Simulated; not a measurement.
**CsGeBr3: energies, forces and stress near the listed structure**

Aim: see how energy, forces, stress and gap of CsGeBr3 answer to moves of single atoms, further strains and shifts, distortions that keep the symmetry, other functionals. Nothing is relaxed unless a step says so.

Computed with an electronic-structure code (DFT PBE, scalar-relativistic, plane waves, PAW, unless a step's input says otherwise).

### 1 Starting point

It takes space group R3m (No. 160, trigonal). The conventional cell has a = 7.939 Å, b = 7.939 Å, c = 10.005 Å, α = 90.00°, β = 90.00°, γ = 120.00°. Cs (site symmetry 3m) is surrounded by 12 Br at 3.97 to 4.09 Å. Ge (site symmetry 3m) is surrounded by 3 Br at 2.55 Å. Around Br (site symmetry m) lie 1 Ge at 2.55 Å.

As a file:

```xyz
5
Lattice="3.9693 2.2917 3.3350 -3.9693 2.2917 3.3350 0.0000 -4.5833 3.3350" Properties=species:S:1:pos:R:3 pbc="T T T"
Cs    0.0000    0.0000    0.0130
Ge    0.0000    0.0000    4.7732
Br   -1.8926   -1.0927    3.4671
Br    0.0000    2.1854    3.4671
Br    1.8926   -1.0927    3.4671
```

The structure comes from the Materials Project (structure only).

### 2 A change within the space group

What differs from the listed cell: strain xx, yy, zz, yz, xz, xy = +1.0, +1.0, +7.0, +0.0, +0.0, +0.0 %; atoms moved by 0.06 Å root mean square, at most 0.07 Å.

Input file input.yaml:

```yaml
crystal:
  lattice:
    - [4.0103649089, 2.3153852597, 3.5695838773]
    - [-4.0103649089, 2.3153852597, 3.5695838773]
    - [0.0, -4.6307705194, 3.5695838773]
  atoms:
    - { symbol: Cs, position: [-0.0024361641, -0.0024361641, -0.0024361641] }
    - { symbol: Ge, position: [0.4699020444, 0.4699020444, 0.4699020444] }
    - { symbol: Br, position: [0.025055855, 0.5127391324, 0.5127391324] }
    - { symbol: Br, position: [0.5127391324, 0.5127391324, 0.025055855] }
    - { symbol: Br, position: [0.5127391324, 0.025055855, 0.5127391324] }
basis:
  ecutwfc: 420
kpoints:
  mp_grid: { grid: [6, 6, 6] }
hamiltonian:
  xc: pbe
scf:
  occupations: { method: gaussian, width: 0.02 }
output:
  forces: true
  stress: true
  eigenvalues: true
```

Log, shortened:

```text
Warning: RAYON_NUM_THREADS=1 ignored (pool sized by the plan → 1); use --threads N
[...]
Pseudopotentials: kind: paw
Pseudopotential: Cs, paw, valence charge 9, recommended cutoff 420 eV (normal), Cs.paw
Pseudopotential: Ge, paw, valence charge 14, recommended cutoff 420 eV (normal), Ge.paw
Pseudopotential: Br, paw, valence charge 7, recommended cutoff 420 eV (normal), Br.paw
Functional definition: PBE
[...]
Crystal: 5 atoms, lattice volume = 198.873 Å³
Basis set: ecut = 420 eV, 3953 PW (Γ), exchange–correlation on 80×80×80 points (8 copies of the dense FFT grid, shifted against one another)
Bands: 27, of which v1, the nominal top of the filled ones, is band 22 counted from 1 (21 counted from 0)
Symmetry: 6 space group operations
Space group: R3m (ITA 160), of the structure as read, at distance tolerance 5.8e-5 Å
k-points: 32 of 216 (time reversal used)
[...]
SCF iter   1: F=—  HF=-18320.965774 eV  |F-HF|=—  |Δ(HF+E_count)|=         —  Δρ=7.30e-4  dr2=1.25e-3  ethr=1.77e-3  ⟨swp⟩=8.4  Hψ=4402  notcnv=0
[...]
SCF iter   6: F=-18320.965193 eV  HF=-18320.965193 eV  |F-HF|=6.04e-9  |Δ(HF+E_count)|=   7.53e-8  Δρ=1.20e-6  dr2=3.96e-9  ethr=2.16e-10  ⟨swp⟩=3.0  Hψ=3560  notcnv=0
[...]
SCF converged after 6 iterations
Free energy (F): -18320.965193 eV
[...]
E sigma→0 (E₀):  -18320.965193 eV
Fermi energy:    3.669531 eV
[...]
--- Forces (eV/Å), atoms counted from 1 ---
  atom   1  Cs    -0.00000000     0.00000000    -0.02189622
  atom   2  Ge     0.00000000    -0.00000000    -0.12554422
  atom   3  Br     0.14816133     0.08554098     0.04915262
  atom   4  Br    -0.00000000    -0.17108196     0.04915262
  atom   5  Br    -0.14816133     0.08554098     0.04915262
[...]
--- Stress (GPa, compression-positive) ---
       -0.607851       0.000000      -0.000000
        0.000000      -0.607851       0.000000
       -0.000000       0.000000      -0.579348
  P = ⅓ Tr σ = -0.5983 GPa (-5.983 kbar)
--- Band table (eV; the first three rows and the last of 32) ---
  k-point 0: bands = ["-21.7663", "-21.7663", "-21.7490", "-21.7490", "-21.7404", "-18.2803", "-11.7819", "-11.2443", "-11.2443", "-5.0866", "-5.0866", "-5.0839", "-4.1629", "-1.1226", "-1.1226", "-0.5838", "0.8353", "0.8353", "1.0748", "1.0825", "1.1439", "1.1439", "6.2181", "6.9362", [...]
[...]
```

It took 12 s on 1 thread of an Arm CPU, shared host; peak memory 0.44 GiB.

### 3 A change within a subgroup

The change: strain xx, yy, zz, yz, xz, xy = +0.0, +0.0, -6.0, +0.0, +0.0, +0.0 %; atoms moved by 0.06 Å root mean square, at most 0.08 Å.

Input file input.yaml:

```yaml
crystal:
  lattice:
    - [3.9682111252, 2.2910477613, 3.13397025]
    - [-3.9682111252, 2.2910477613, 3.13397025]
    - [0.0, -4.5820955227, 3.13397025]
  atoms:
    - { symbol: Cs, position: [-0.0064422685, -0.0064422685, -0.0064422685] }
    - { symbol: Ge, position: [0.478853885, 0.478853885, 0.478853885] }
    - { symbol: Br, position: [0.0222190138, 0.5131125773, 0.5102567925] }
    - { symbol: Br, position: [0.5131125773, 0.5102567925, 0.0222190138] }
    - { symbol: Br, position: [0.5102567925, 0.0222190138, 0.5131125773] }
basis:
  ecutwfc: 420
kpoints:
  mp_grid: { grid: [6, 6, 6] }
hamiltonian:
  xc: pbe
scf:
  occupations: { method: gaussian, width: 0.02 }
output:
  forces: true
  stress: true
  eigenvalues: true
```

Log, shortened:

```text
Warning: RAYON_NUM_THREADS=1 ignored (pool sized by the plan → 1); use --threads N
[...]
[... 5 set-up lines as earlier in the session ...]
[...]
Crystal: 5 atoms, lattice volume = 170.952 Å³
Basis set: ecut = 420 eV, 3317 PW (Γ), exchange–correlation on 80×80×80 points (8 copies of the dense FFT grid, shifted against one another)
Bands: 27, of which v1, the nominal top of the filled ones, is band 22 counted from 1 (21 counted from 0)
Symmetry: 3 space group operations
Space group: R3 (ITA 146), of the structure as read, at distance tolerance 5.5e-5 Å
k-points: 40 of 216 (time reversal used)
[...]
SCF iter   1: F=—  HF=-18320.864537 eV  |F-HF|=—  |Δ(HF+E_count)|=         —  Δρ=1.14e-3  dr2=4.56e-3  ethr=1.77e-3  ⟨swp⟩=8.6  Hψ=5515  notcnv=0
[...]
SCF iter   7: F=-18320.862764 eV  HF=-18320.862764 eV  |F-HF|=2.62e-9  |Δ(HF+E_count)|=   5.02e-8  Δρ=1.29e-6  dr2=3.36e-9  ethr=2.27e-10  ⟨swp⟩=6.3  Hψ=4353  notcnv=0
[...]
SCF converged after 7 iterations
Free energy (F): -18320.862764 eV
[...]
E sigma→0 (E₀):  -18320.862764 eV
Fermi energy:    5.212605 eV
[...]
--- Forces (eV/Å), atoms counted from 1 ---
  atom   1  Cs     0.00000000    -0.00000000     0.10144336
  atom   2  Ge     0.00000000    -0.00000000     0.41131512
  atom   3  Br    -0.04523470    -0.03547339    -0.17092118
  atom   4  Br    -0.00810351     0.05691110    -0.17092118
  atom   5  Br     0.05333821    -0.02143770    -0.17092118
[...]
--- Stress (GPa, compression-positive) ---
        1.519290       0.000000      -0.000000
       -0.000000       1.519290      -0.000000
       -0.000000      -0.000000       2.591921
  P = ⅓ Tr σ = 1.8768 GPa (18.768 kbar)
--- Band table (eV; the first three rows and the last of 40) ---
[... band rows left out ...]
[...]
```

Wall time 16 s (1 thread of an Arm CPU, shared host); peak memory 0.45 GiB.

Sizes of the forces (eV/Å): Cs1 0.10, Ge2 0.41, Br3 0.18, Br4 0.18, Br5 0.18.

### 4 Another functional, on a distorted cell: r2SCAN

Against the listed cell: strain xx, yy, zz, yz, xz, xy = -2.5, -2.5, -2.5, +0.0, +0.0, +0.0 %.

Input file input.yaml:

```yaml
crystal:
  lattice:
    - [3.8689393616, 2.2337331819, 3.250660809]
    - [-3.8689393616, 2.2337331819, 3.250660809]
    - [0.0, -4.4674663638, 3.250660809]
  atoms:
    - { symbol: Cs, position: [0.00130404, 0.00130404, 0.00130404] }
    - { symbol: Ge, position: [0.47708291, 0.47708291, 0.47708291] }
    - { symbol: Br, position: [0.02866813, 0.50547246, 0.50547246] }
    - { symbol: Br, position: [0.50547246, 0.50547246, 0.02866813] }
    - { symbol: Br, position: [0.50547246, 0.02866813, 0.50547246] }
basis:
  ecutwfc: 500
kpoints:
  mp_grid: { grid: [6, 6, 6] }
hamiltonian:
  xc: r2scan
scf:
  occupations: { method: gaussian, width: 0.02 }
output:
  forces: true
  stress: true
  eigenvalues: true
  populations: true
```

Log, shortened:

```text
Warning: RAYON_NUM_THREADS=1 ignored (pool sized by the plan → 1); use --threads N
[...]
[... 1 set-up line as earlier in the session ...]
Pseudopotential: Cs, paw, valence charge 9, recommended cutoff 500 eV (meta_gga), Cs.paw
Pseudopotential: Ge, paw, valence charge 14, recommended cutoff 500 eV (meta_gga), Ge.paw
Pseudopotential: Br, paw, valence charge 7, recommended cutoff 500 eV (meta_gga), Br.paw
Functional definition: r2SCAN
[...]
Crystal: 5 atoms, lattice volume = 168.557 Å³
Basis set: ecut = 500 eV, 4283 PW (Γ), exchange–correlation on 180×180×180 points (64 copies of the dense FFT grid, shifted against one another)
Bands: 27, of which v1, the nominal top of the filled ones, is band 22 counted from 1 (21 counted from 0)
[... 1 set-up line as earlier in the session ...]
Space group: R3m (ITA 160), of the structure as read, at distance tolerance 5.5e-5 Å
k-points: 32 of 216 (time reversal used)
[...]
SCF converged after 6 iterations
Free energy (F): -18373.530182 eV
[...]
E sigma→0 (E₀):  -18373.530182 eV
Fermi energy:    5.584737 eV
[...]
--- Forces (eV/Å), atoms counted from 1 ---
  atom   1  Cs     0.00000000    -0.00000000     0.00537728
  atom   2  Ge     0.00000000     0.00000000     0.50025151
  atom   3  Br    -0.24657923    -0.14236259    -0.16851487
  atom   4  Br    -0.00000000     0.28472517    -0.16851487
  atom   5  Br     0.24657923    -0.14236259    -0.16851487
[...]
--- Stress (GPa, compression-positive) ---
        2.184125       0.000000       0.000000
        0.000000       2.184125       0.000000
        0.000000       0.000000       1.992464
  P = ⅓ Tr σ = 2.1202 GPa (21.202 kbar)
--- Band table (eV; the first three rows and the last of 32) ---
[... band rows left out ...]
[...]
--- Löwdin populations: 5 sites ---
  site symbol       q [e]
     0     Cs      8.2562
     1     Ge     13.7442
     2     Br      7.2822
     3     Br      7.2822
     4     Br      7.2822
  spilling = 0.003474 (of n_electrons = 44.000000)
```

It took 35 s on 1 thread of an Arm CPU, shared host; peak memory 0.77 GiB.

By site:

```csv
atom,Löwdin electrons
Cs1,8.26
Ge2,13.74
Br3,7.28
Br4,7.28
Br5,7.28
```

The Löwdin counts miss 0.15 of the 44 electrons, which the atomic orbitals do not span, so they are no charges.

### 5 A change within the space group

What differs from the listed cell: strain xx, yy, zz, yz, xz, xy = -3.1, -3.1, -4.6, +0.0, +0.0, +0.0 %; atoms moved by 0.15 Å root mean square, at most 0.24 Å.

Input file input.yaml:

```yaml
crystal:
  lattice:
    - [3.847346463, 2.2212665161, 3.1824940463]
    - [-3.847346463, 2.2212665161, 3.1824940463]
    - [0.0, -4.4425330322, 3.1824940463]
  atoms:
    - { symbol: Cs, position: [0.0249428511, 0.0249428511, 0.0249428511] }
    - { symbol: Ge, position: [0.4721658554, 0.4721658554, 0.4721658554] }
    - { symbol: Br, position: [0.0051250219, 0.5078831358, 0.5078831358] }
    - { symbol: Br, position: [0.5078831358, 0.5078831358, 0.0051250219] }
    - { symbol: Br, position: [0.5078831358, 0.0051250219, 0.5078831358] }
basis:
  ecutwfc: 420
kpoints:
  mp_grid: { grid: [6, 6, 6] }
hamiltonian:
  xc: pbe
scf:
  occupations: { method: gaussian, width: 0.02 }
output:
  forces: true
  stress: true
  eigenvalues: true
```

Log, shortened:

```text
Warning: RAYON_NUM_THREADS=1 ignored (pool sized by the plan → 1); use --threads N
[...]
[... 5 set-up lines as earlier in the session ...]
[...]
Crystal: 5 atoms, lattice volume = 163.185 Å³
Basis set: ecut = 420 eV, 3179 PW (Γ), exchange–correlation on 80×80×80 points (8 copies of the dense FFT grid, shifted against one another)
Bands: 27, of which v1, the nominal top of the filled ones, is band 22 counted from 1 (21 counted from 0)
[... 2 set-up lines as earlier in the session ...]
k-points: 32 of 216 (time reversal used)
[...]
SCF iter   1: F=—  HF=-18320.779678 eV  |F-HF|=—  |Δ(HF+E_count)|=         —  Δρ=1.25e-3  dr2=5.46e-3  ethr=1.77e-3  ⟨swp⟩=8.8  Hψ=4452  notcnv=0
[...]
SCF iter   7: F=-18320.777137 eV  HF=-18320.777137 eV  |F-HF|=1.27e-9  |Δ(HF+E_count)|=   3.62e-8  Δρ=1.41e-6  dr2=4.18e-9  ethr=2.27e-10  ⟨swp⟩=6.3  Hψ=3617  notcnv=0
[...]
SCF converged after 7 iterations
Free energy (F): -18320.777137 eV
[...]
E sigma→0 (E₀):  -18320.777137 eV
Fermi energy:    5.764590 eV
[...]
--- Forces (eV/Å), atoms counted from 1 ---
  atom   1  Cs    -0.00000000     0.00000000    -0.18585049
  atom   2  Ge    -0.00000000    -0.00000000     0.37196511
  atom   3  Br    -0.05166708    -0.02983000    -0.06204126
  atom   4  Br    -0.00000000     0.05966001    -0.06204126
  atom   5  Br     0.05166708    -0.02983000    -0.06204126
[...]
--- Stress (GPa, compression-positive) ---
        2.689678      -0.000000      -0.000000
       -0.000000       2.689678       0.000000
       -0.000000       0.000000       3.110541
  P = ⅓ Tr σ = 2.8300 GPa (28.300 kbar)
--- Band table (eV; the first three rows and the last of 32) ---
[... band rows left out ...]
[...]
```

Wall time 12 s (1 thread of an Arm CPU, shared host); peak memory 0.42 GiB.

(Part 1 of 2 ends here.)
